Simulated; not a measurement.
# GaAsSe2: a trial structure relaxed, part 3 of 3

The task: take a trial cell of GaAsSe2 to zero force and stress.

DFT PBE, scalar-relativistic, plane waves, PAW.

### 5 Second relaxation, mesh chosen anew

Contents of input.yaml:

```yaml
crystal:
  lattice:
    - [4.8888550463, 0.0, 0.0]
    - [0.0, 4.8888550463, 0.0]
    - [0.0, 0.0, 4.2781875151]
  atoms:
    - { symbol: Ga, position: [0.0, 0.0, 0.0] }
    - { symbol: As, position: [0.5, 0.5, 0.5] }
    - { symbol: Se, position: [0.0, 0.5, 0.2686406878] }
    - { symbol: Se, position: [0.5, 0.0, 0.7313593122] }
basis:
  ecutwfc: 420
kpoints:
  mp_grid: { grid: [10, 10, 12] }
hamiltonian:
  xc: pbe
scf:
  occupations: { method: gaussian, width: 0.1 }
output:
  forces: true
  stress: true
  eigenvalues: true
  write_density: true
  write_potential: true
  elf: true
  volumetric_format: npy
relax:
  adjacent_minimum: "off"
  f_tol: 0.01
  max_steps: 80
  cell: { stress_tol: 0.05 }
```

Started as:

```bash
$ dft run input.yaml --threads 1 --pin off --max-ram 2560MiB --backend cpu --events-out ev --progress --plain --runs-dir out
```

What it wrote, shortened:

```text
Warning: RAYON_NUM_THREADS=1 ignored (pool sized by the plan → 1); use --threads N
[...]
Pseudopotentials: kind: paw
Pseudopotential: Ga, paw, valence charge 13, recommended cutoff 420 eV (normal), Ga.paw
Pseudopotential: As, paw, valence charge 15, recommended cutoff 420 eV (normal), As.paw
Pseudopotential: Se, paw, valence charge 16, recommended cutoff 420 eV (normal), Se.paw
Functional definition: PBE
[...]
Crystal: 4 atoms, lattice volume = 102.253 Å³
[...]
  cell:  # Å, volume = 102.5395 Å³
    - [4.889505587383178, 6.292254628375812e-36, 6.443268739456831e-33]
    - [6.292254628375812e-36, 4.889505587383178, 0.0]
    - [5.638439188014085e-33, 0.0, 4.28905388991299]
  atoms:
    - { symbol: Ga, position: [2.166686185990836e-34, 6.434446986835036e-86, 0.0] }
    - { symbol: As, position: [0.5000000000000001, 0.5000000000000001, 0.5] }
    - { symbol: Se, position: [-3.3485150147131094e-34, 0.5000000000000001, 0.26726605786982843] }
    - { symbol: Se, position: [0.5000000000000001, 8.352389719038111e-53, 0.7327339421301715] }
```

Run time: 2.1 min. Hardware: 1 thread of Intel Xeon Platinum 8488C (Sapphire Rapids), shared host; peak memory 0.72 GiB.

Step by step:

```
step  E - E(step 1) (eV/cell)  largest force component (eV/Å)  pressure (GPa)  volume (Å³)
   1                   0.0000                          0.0155            0.08       102.25
   2                  -0.0002                          0.0066            0.00       102.54
   3                  -0.0002                          0.0067            0.00       102.54
```

Step 1 is the start. Step 3 repeats the geometry before it on a plane-wave basis chosen anew for that cell, so its energy need not be comparable with the rows above.

|  | before | after | change |
| --- | --- | --- | --- |
| a (Å) | 4.889 | 4.890 | 0.0 % |
| b (Å) | 4.889 | 4.890 | 0.0 % |
| c (Å) | 4.278 | 4.289 | +0.3 % |
| volume (Å³/atom) | 25.56 | 25.63 | +0.3 % |
| shortest distance (Å) | 2.637 | 2.641 | +0.1 % |
| space group (0.01 Å) | P-4m2 | P-4m2 | same |

The run keeps the 8 symmetry operations of the start, so it could not have lowered the symmetry.

Density in a lattice plane of the grid's cell (edges 4.89 and 4.29 Å, at 0.000 of the third edge), which holds Ga and Se.

Values in e/Å³, 10 rows by 12 columns:
```
 8.71  2.36  0.47  0.31  0.49  1.04  1.72  1.04  0.49  0.31  0.47  2.36
 0.55  0.39  0.26  0.35  0.92  6.78 20.42  6.78  0.92  0.35  0.26  0.39
 0.13  0.12  0.14  0.30  1.01 10.10 32.62 10.10  1.01  0.30  0.14  0.12
 0.05  0.05  0.08  0.19  0.53  1.90  4.18  1.90  0.53  0.19  0.08  0.05
 0.04  0.03  0.04  0.09  0.21  0.42  0.54  0.42  0.21  0.09  0.04  0.03
 0.05  0.04  0.04  0.04  0.08  0.12  0.15  0.12  0.08  0.04  0.04  0.04
 0.13  0.10  0.06  0.04  0.04  0.04  0.05  0.04  0.04  0.04  0.06  0.10
 0.55  0.37  0.16  0.07  0.04  0.03  0.03  0.03  0.04  0.07  0.16  0.37
 8.71  2.36  0.41  0.13  0.08  0.08  0.09  0.08  0.08  0.13  0.41  2.36
52.12  9.55  0.64  0.22  0.21  0.29  0.33  0.29  0.21  0.22  0.64  9.55
```
Columns run along the first of these edges and rows up along the second, over one cell in 12 and 10 even steps from the bottom left corner. Atoms in the plane (fractional): Ga at (0.00, 0.00), Se at (0.50, 0.73).

ELF in the same plane.

Values, 10 rows by 12 columns:
```
0.07 0.17 0.30 0.50 0.77 0.83 0.81 0.83 0.77 0.50 0.30 0.17
0.29 0.29 0.36 0.64 0.80 0.62 0.36 0.62 0.80 0.64 0.36 0.29
0.32 0.31 0.36 0.65 0.77 0.51 0.20 0.51 0.77 0.65 0.36 0.31
0.12 0.13 0.23 0.57 0.76 0.78 0.71 0.78 0.76 0.57 0.23 0.13
0.04 0.04 0.09 0.35 0.68 0.80 0.83 0.80 0.68 0.35 0.09 0.04
0.12 0.09 0.05 0.09 0.31 0.56 0.64 0.56 0.31 0.09 0.05 0.09
0.32 0.29 0.17 0.06 0.05 0.09 0.12 0.09 0.05 0.06 0.17 0.29
0.29 0.30 0.29 0.16 0.06 0.05 0.05 0.05 0.06 0.16 0.29 0.30
0.07 0.17 0.30 0.26 0.21 0.35 0.44 0.35 0.21 0.26 0.30 0.17
0.53 0.06 0.28 0.33 0.55 0.76 0.80 0.76 0.55 0.33 0.28 0.06
```
Columns run along the first of these edges and rows up along the second, over one cell in 12 and 10 even steps from the bottom left corner. Atoms in the plane (fractional): Ga at (0.00, 0.00), Se at (0.50, 0.73).

Both are smooth fields of the valence electrons: close to the nuclei they are not physical.

The highest ELF values outside the cores: 0.84 beside Se, off the lines to its neighbours, 1.0 Å from Se; 0.76 beside As, off the lines to its neighbours, 1.0 Å from As.

### 6 Variant: mp_grid.grid [8, 8, 10]

Contents of input.yaml:

```yaml
crystal:
  lattice:
    - [4.8895055874, 0.0, 0.0]
    - [0.0, 4.8895055874, 0.0]
    - [0.0, 0.0, 4.2890538899]
  atoms:
    - { symbol: Ga, position: [0.0, 0.0, 0.0] }
    - { symbol: As, position: [0.5, 0.5, 0.5] }
    - { symbol: Se, position: [0.0, 0.5, 0.2672660579] }
    - { symbol: Se, position: [0.5, 0.0, 0.7327339421] }
basis:
  ecutwfc: 420
kpoints:
  mp_grid: { grid: [8, 8, 10] }
hamiltonian:
  xc: pbe
scf:
  occupations: { method: gaussian, width: 0.1 }
output:
  forces: true
  eigenvalues: true
  stress: true
```

Started as:

```bash
$ dft run input.yaml --threads 1 --pin off --max-ram 2560MiB --backend cpu --events-out ev --progress --plain --runs-dir out
```

What it wrote, shortened:

```text
Warning: RAYON_NUM_THREADS=1 ignored (pool sized by the plan → 1); use --threads N
[...]
[... 5 set-up lines as earlier in the session ...]
[...]
Crystal: 4 atoms, lattice volume = 102.540 Å³
[...]
--- Forces (eV/Å), atoms counted from 1 ---
  atom   1  Ga     0.00000000    -0.00000000    -0.00000000
  atom   2  As     0.00000000     0.00000000    -0.00000000
  atom   3  Se    -0.00000000     0.00000000     0.00596646
  atom   4  Se    -0.00000000     0.00000000    -0.00596646
[...]
--- Stress (GPa, compression-positive) ---
       -0.144409      -0.000000       0.000000
       -0.000000      -0.144409       0.000000
        0.000000       0.000000       0.427126
  P = ⅓ Tr σ = 0.0461 GPa (0.461 kbar)
--- Band table (eV; the first three rows and the last of 90) ---
[...]
```

It took 18 s on 1 thread of Intel Xeon Platinum 8488C (Sapphire Rapids), shared host; peak memory 0.57 GiB.

```csv
run,ending,energy change,pressure (GPa),gap (eV),force (eV/Å),cycles,time
step 5,converged,0,0.0,0.00,0.01,-,2.1 min
variant,converged,+0.3 meV/atom,0.0,0.00,0.01,8,18 s
```

Changing the k-point mesh hardly moves the energy: +0.3 meV/atom.

### 7 Summary of results

This closing draws on all 3 parts. Changes of volume or cell count from the first structure of part 1.

```
                              quantity                                                                      value
symmetry at the end (tolerance 0.05 Å)                                                space group P-4m2 (No. 115)
                     conventional cell  a = 4.890 Å, b = 4.890 Å, c = 4.289 Å, α = 90.00°, β = 90.00°, γ = 90.00°
                                volume                                                              25.63 Å³/atom
              energy over the elements                                                              -0.02 eV/atom
                       gap on the mesh                                                               none (metal)
```

What this shows: The space group P-4m2 (No. 115) is kept, and the volume per atom shrinks by 4.2 % from the first guess. The formation energy of this structure is too near zero to say whether it is bound against the elements. No finished test with a distortion of lower symmetry is shown, so the end may be a saddle point.
